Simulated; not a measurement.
# Sc: single points about a listed cell, part 2 of 2

A set of self-consistent runs on Sc under moves of single atoms, swapped elements, distortions that keep the symmetry, other functionals, to map its energy surface near the listed cell.

DFT PBE, scalar-relativistic, plane waves, PAW. Earlier steps stand in the parts before.

## Step 7: One atom moved

What differs from the listed cell: atom 1 (Sc) moved by 0.04 Å.

input.yaml reads:

```yaml
crystal:
  lattice:
    - [3.3087978973, 0.0, 0.0]
    - [-1.6543989486, 2.865503035, 0.0]
    - [0.0, 0.0, 5.268]
  atoms:
    - { symbol: Sc, position: [0.3346690454, 0.6691688452, 0.2415679575] }
    - { symbol: Sc, position: [0.6666666667, 0.3333333333, 0.75] }
basis:
  ecutwfc: 420
kpoints:
  mp_grid: { grid: [12, 12, 8] }
hamiltonian:
  xc: pbe
scf:
  occupations: { method: gaussian, width: 0.1 }
output:
  forces: true
  stress: true
  eigenvalues: true
```

The run is started by

```console
$ dft run input.yaml --threads 1 --pin off --max-ram 1331MiB --backend cpu --events-out ev --progress --plain --runs-dir out
```

Standard output, shortened:

```text
Warning: RAYON_NUM_THREADS=1 ignored (pool sized by the plan → 1); use --threads N
[...]
Pseudopotentials: kind: paw
Pseudopotential: Sc, paw, valence charge 11, recommended cutoff 420 eV (normal), Sc.paw
Functional definition: PBE
[...]
Crystal: 2 atoms, lattice volume = 49.948 Å³
Basis set: ecut = 420 eV, 977 PW (Γ), exchange–correlation on 48×48×72 points (8 copies of the dense FFT grid, shifted against one another)
Bands: 15, of which v1, the nominal top of the filled ones, is band 11 counted from 1 (10 counted from 0)
Symmetry: 2 space group operations
Space group: P-1 (ITA 2), of the structure as read, at distance tolerance 3.7e-5 Å
k-points: 580 of 1152
[...]
SCF iter   1: F=—  HF=-4271.619955 eV  |F-HF|=—  |Δ(HF+E_count)|=         —  Δρ=1.98e-3  dr2=1.88e-3  ethr=1.77e-3  ⟨swp⟩=3.1  Hψ=36050  notcnv=0
[...]
SCF iter   6: F=-4271.619275 eV  HF=-4271.619275 eV  |F-HF|=2.88e-9  |Δ(HF+E_count)|=   6.31e-8  Δρ=3.44e-6  dr2=2.34e-9  ethr=4.55e-10  ⟨swp⟩=5.0  Hψ=34349  notcnv=0
[...]
SCF converged after 6 iterations
Free energy (F): -4271.619275 eV
[...]
E sigma→0 (E₀):  -4271.608515 eV
Entropy (-TS):   -0.021520 eV (-10.760 meV/atom)
Fermi energy:    9.109426 eV
[...]
--- Forces (eV/Å), atoms counted from 1 ---
  atom   1  Sc    -0.00036842    -0.00953999     0.16385368
  atom   2  Sc     0.00036842     0.00953999    -0.16385368
[...]
--- Stress (GPa, compression-positive) ---
       -0.136637      -0.001307      -0.000182
       -0.001307      -0.070312      -0.004705
       -0.000182      -0.004705      -1.755115
  P = ⅓ Tr σ = -0.6540 GPa (-6.540 kbar)
--- Band table (eV; the first three rows and the last of 580) ---
  k-point 0: bands = ["-40.3424", "-40.2803", "-19.1464", "-18.8226", "-18.8215", "-18.7649", "-18.7643", "-18.7474", "4.0086", "7.4539", "9.5304", "10.7005", "10.7049", "10.8315", "11.1028"]
[...]
```

It took 40 s on 1 thread of an x86-64 CPU, shared host; peak memory 0.63 GiB.

## Step 8: A distortion that keeps the symmetry

Against the listed cell: strain xx, yy, zz, yz, xz, xy = +0.9, +0.9, +3.9, +0.0, +0.0, +0.0 %.

input.yaml reads:

```yaml
crystal:
  lattice:
    - [3.3386432543, 0.0, 0.0]
    - [-1.6693216271, 2.8913498724, 0.0]
    - [0.0, 0.0, 5.47355736]
  atoms:
    - { symbol: Sc, position: [0.3333333333, 0.6666666667, 0.25] }
    - { symbol: Sc, position: [0.6666666667, 0.3333333333, 0.75] }
basis:
  ecutwfc: 420
kpoints:
  mp_grid: { grid: [15, 15, 8] }
hamiltonian:
  xc: pbe
scf:
  occupations: { method: gaussian, width: 0.1 }
output:
  forces: true
  stress: true
  eigenvalues: true
```

The run is started by

```console
$ dft run input.yaml --threads 1 --pin off --max-ram 1331MiB --backend cpu --events-out ev --progress --plain --runs-dir out
```

Standard output, shortened:

```text
Warning: RAYON_NUM_THREADS=1 ignored (pool sized by the plan → 1); use --threads N
[...]
[... 3 set-up lines as earlier in the session ...]
[...]
Crystal: 2 atoms, lattice volume = 52.837 Å³
Basis set: ecut = 420 eV, 1039 PW (Γ), exchange–correlation on 48×48×80 points (8 copies of the dense FFT grid, shifted against one another)
Bands: 15, of which v1, the nominal top of the filled ones, is band 11 counted from 1 (10 counted from 0)
[... 2 set-up lines as earlier in the session ...]
k-points: 135 of 1800
[...]
SCF iter   1: F=—  HF=-4271.571447 eV  |F-HF|=—  |Δ(HF+E_count)|=         —  Δρ=1.88e-3  dr2=1.72e-3  ethr=1.77e-3  ⟨swp⟩=3.1  Hψ=8364  notcnv=0
[...]
SCF iter   6: F=-4271.570923 eV  HF=-4271.570923 eV  |F-HF|=2.57e-10  |Δ(HF+E_count)|=   1.59e-8  Δρ=1.30e-6  dr2=4.66e-10  ethr=1.01e-10  ⟨swp⟩=2.1  Hψ=5995  notcnv=0
[...]
SCF converged after 6 iterations
Free energy (F): -4271.570923 eV
[...]
E sigma→0 (E₀):  -4271.558505 eV
Entropy (-TS):   -0.024836 eV (-12.418 meV/atom)
Fermi energy:    8.493371 eV
[...]
--- Forces (eV/Å), atoms counted from 1 ---
  atom   1  Sc     0.00000000     0.00000000     0.00000000
  atom   2  Sc    -0.00000000    -0.00000000     0.00000000
[...]
--- Stress (GPa, compression-positive) ---
       -2.197280      -0.000000       0.000000
       -0.000000      -2.197280       0.000000
        0.000000       0.000000      -5.293319
  P = ⅓ Tr σ = -3.2293 GPa (-32.293 kbar)
--- Band table (eV; the first three rows and the last of 135) ---
  k-point 0: bands = ["-41.1182", "-41.0756", "-19.8641", "-19.6032", "-19.6032", "-19.5628", "-19.5628", "-19.5592", "3.4986", "6.8350", "8.6332", "9.9718", "10.0286", "10.0286", "10.3677"]
[...]
```

Run time: 8.9 s. Hardware: 1 thread of an x86-64 CPU, shared host; peak memory 0.4 GiB.

## Step 9: A single atom displaced

Against the listed cell: atom 2 (Sc) moved by 0.09 Å.

input.yaml reads:

```yaml
crystal:
  lattice:
    - [3.3087978973, 0.0, 0.0]
    - [-1.6543989486, 2.865503035, 0.0]
    - [0.0, 0.0, 5.268]
  atoms:
    - { symbol: Sc, position: [0.3333333333, 0.6666666667, 0.25] }
    - { symbol: Sc, position: [0.6666666667, 0.3333333333, 0.7670842825] }
basis:
  ecutwfc: 420
kpoints:
  mp_grid: { grid: [12, 12, 8] }
hamiltonian:
  xc: pbe
scf:
  occupations: { method: gaussian, width: 0.1 }
output:
  forces: true
  stress: true
  eigenvalues: true
```

The run is started by

```console
$ dft run input.yaml --threads 1 --pin off --max-ram 1331MiB --backend cpu --events-out ev --progress --plain --runs-dir out
```

Standard output, shortened:

```text
Warning: RAYON_NUM_THREADS=1 ignored (pool sized by the plan → 1); use --threads N
[...]
[... 3 set-up lines as earlier in the session ...]
[...]
Crystal: 2 atoms, lattice volume = 49.948 Å³
Basis set: ecut = 420 eV, 977 PW (Γ), exchange–correlation on 48×48×72 points (8 copies of the dense FFT grid, shifted against one another)
Bands: 15, of which v1, the nominal top of the filled ones, is band 11 counted from 1 (10 counted from 0)
Symmetry: 12 space group operations
Space group: P-3m1 (ITA 164), of the structure as read, at distance tolerance 3.7e-5 Å
k-points: 131 of 1152
[...]
SCF iter   1: F=—  HF=-4271.608525 eV  |F-HF|=—  |Δ(HF+E_count)|=         —  Δρ=2.09e-3  dr2=2.01e-3  ethr=1.77e-3  ⟨swp⟩=3.1  Hψ=8152  notcnv=0
[...]
SCF iter   6: F=-4271.607979 eV  HF=-4271.607979 eV  |F-HF|=1.79e-9  |Δ(HF+E_count)|=   1.25e-8  Δρ=3.25e-6  dr2=2.48e-9  ethr=4.55e-10  ⟨swp⟩=4.1  Hψ=7397  notcnv=0
[...]
SCF converged after 6 iterations
Free energy (F): -4271.607979 eV
[...]
E sigma→0 (E₀):  -4271.597044 eV
Entropy (-TS):   -0.021869 eV (-10.934 meV/atom)
Fermi energy:    9.105795 eV
[...]
--- Forces (eV/Å), atoms counted from 1 ---
  atom   1  Sc     0.00000000    -0.00000000     0.33380132
  atom   2  Sc     0.00000000     0.00000000    -0.33380132
[...]
--- Stress (GPa, compression-positive) ---
       -0.075707      -0.000000       0.000000
       -0.000000      -0.075707      -0.000000
       -0.000000      -0.000000      -1.526849
  P = ⅓ Tr σ = -0.5594 GPa (-5.594 kbar)
--- Band table (eV; the first three rows and the last of 131) ---
  k-point 0: bands = ["-40.3373", "-40.2735", "-19.1437", "-18.8175", "-18.8175", "-18.7583", "-18.7583", "-18.7403", "4.0108", "7.4517", "9.5234", "10.6990", "10.6990", "10.8607", "11.0864"]
[...]
```

Run time: 8.6 s. Hardware: 1 thread of an x86-64 CPU, shared host; peak memory 0.39 GiB.

## Step 10: Functional and cell changed: PBEsol

The change: strain xx, yy, zz, yz, xz, xy = +0.1, +0.1, +3.1, +0.0, +0.0, +0.0 %.

input.yaml reads:

```yaml
crystal:
  lattice:
    - [3.3119081673, 0.0, 0.0]
    - [-1.6559540836, 2.8681966079, 0.0]
    - [0.0, 0.0, 5.43099192]
  atoms:
    - { symbol: Sc, position: [0.3333333333, 0.6666666667, 0.25] }
    - { symbol: Sc, position: [0.6666666667, 0.3333333333, 0.75] }
basis:
  ecutwfc: 420
kpoints:
  mp_grid: { grid: [15, 15, 8] }
hamiltonian:
  xc: pbesol
scf:
  occupations: { method: gaussian, width: 0.1 }
output:
  forces: true
  stress: true
  eigenvalues: true
  populations: true
```

The run is started by

```console
$ dft run input.yaml --threads 1 --pin off --max-ram 1331MiB --backend cpu --events-out ev --progress --plain --runs-dir out
```

Standard output, shortened:

```text
Warning: RAYON_NUM_THREADS=1 ignored (pool sized by the plan → 1); use --threads N
[...]
[... 2 set-up lines as earlier in the session ...]
Functional definition: PBEsol
[...]
Crystal: 2 atoms, lattice volume = 51.590 Å³
Basis set: ecut = 420 eV, 1003 PW (Γ), exchange–correlation on 48×48×80 points (8 copies of the dense FFT grid, shifted against one another)
Bands: 15, of which v1, the nominal top of the filled ones, is band 11 counted from 1 (10 counted from 0)
[... 2 set-up lines as earlier in the session ...]
k-points: 135 of 1800
[...]
SCF iter   1: F=—  HF=-4222.670114 eV  |F-HF|=—  |Δ(HF+E_count)|=         —  Δρ=4.13e-3  dr2=8.87e-3  ethr=1.77e-3  ⟨swp⟩=3.1  Hψ=8361  notcnv=0
[...]
SCF iter   6: F=-4222.666570 eV  HF=-4222.666570 eV  |F-HF|=2.20e-10  |Δ(HF+E_count)|=   7.17e-9  Δρ=1.43e-6  dr2=4.72e-10  ethr=2.63e-10  ⟨swp⟩=1.2  Hψ=6264  notcnv=0
[...]
SCF converged after 6 iterations
Free energy (F): -4222.666570 eV
[...]
E sigma→0 (E₀):  -4222.654518 eV
Entropy (-TS):   -0.024103 eV (-12.052 meV/atom)
Fermi energy:    8.652433 eV
[...]
--- Forces (eV/Å), atoms counted from 1 ---
  atom   1  Sc    -0.00000000     0.00000000     0.00000000
  atom   2  Sc     0.00000000    -0.00000000    -0.00000000
[...]
--- Stress (GPa, compression-positive) ---
       -3.061230      -0.000000      -0.000000
       -0.000000      -3.061230       0.000000
       -0.000000       0.000000      -6.391557
  P = ⅓ Tr σ = -4.1713 GPa (-41.713 kbar)
--- Band table (eV; the first three rows and the last of 135) ---
  k-point 0: bands = ["-40.6845", "-40.6361", "-19.5420", "-19.2515", "-19.2515", "-19.2071", "-19.2071", "-19.2041", "3.6003", "6.9527", "8.8343", "10.1569", "10.2177", "10.2177", "10.5702"]
[...]
--- Löwdin populations: 2 sites ---
  site symbol       q [e]
     0     Sc     10.8532
     1     Sc     10.8532
  spilling = 0.013345 (of n_electrons = 22.000000)
```

Run time: 12 s. Hardware: 1 thread of an x86-64 CPU, shared host; peak memory 0.39 GiB.

Per atom:

```tsv
atom	Löwdin electrons
Sc1	10.85
Sc2	10.85
```

The Löwdin counts miss 0.29 of the 22 electrons, which the atomic orbitals do not span, so they are no charges.

## Step 11: All points side by side

What follows sums up all 2 parts.

| step | case | energy (meV/atom) | pressure (GPa) | largest force (eV/Å) | gap on the mesh (eV) |
| --- | --- | --- | --- | --- | --- |
| 2 | a change within the space group | +0.0 | -2.8 | 0.00 | 0.00 |
| 3 | a distortion that keeps the symmetry | +6.7 | -4.6 | 0.00 | 0.00 |
| 4 | one atom moved | -14.7* | -0.6 | 0.40 | 0.00 |
| 6 | one element swapped, cell strained: Sc → In | n/a | 48.8 | 0.00 | 0.00 |
| 7 | one atom moved | -54.0* | -0.7 | 0.16 | 0.00 |
| 8 | a distortion that keeps the symmetry | -29.0 | -3.2 | 0.00 | 0.00 |
| 9 | a single atom displaced | -48.2* | -0.6 | 0.33 | 0.00 |
| 10 | functional and cell changed: PBEsol | n/a | -4.2 | 0.00 | 0.00 |

Energies are counted from step 2, with the smearing taken to zero; a star marks another k mesh, which can shift energies by itself, so starred rows don't rank against the others. Other atoms or functionals have another zero of energy (n/a). A gap of 0.00 means none on the mesh at this level.

**Reading.** Among the distorted cells of the listed formula and level the largest force, 0.40 eV/Å, comes in step 4, shared by 2 atoms. The distorted cells of the listed formula and level show no gap on the mesh.
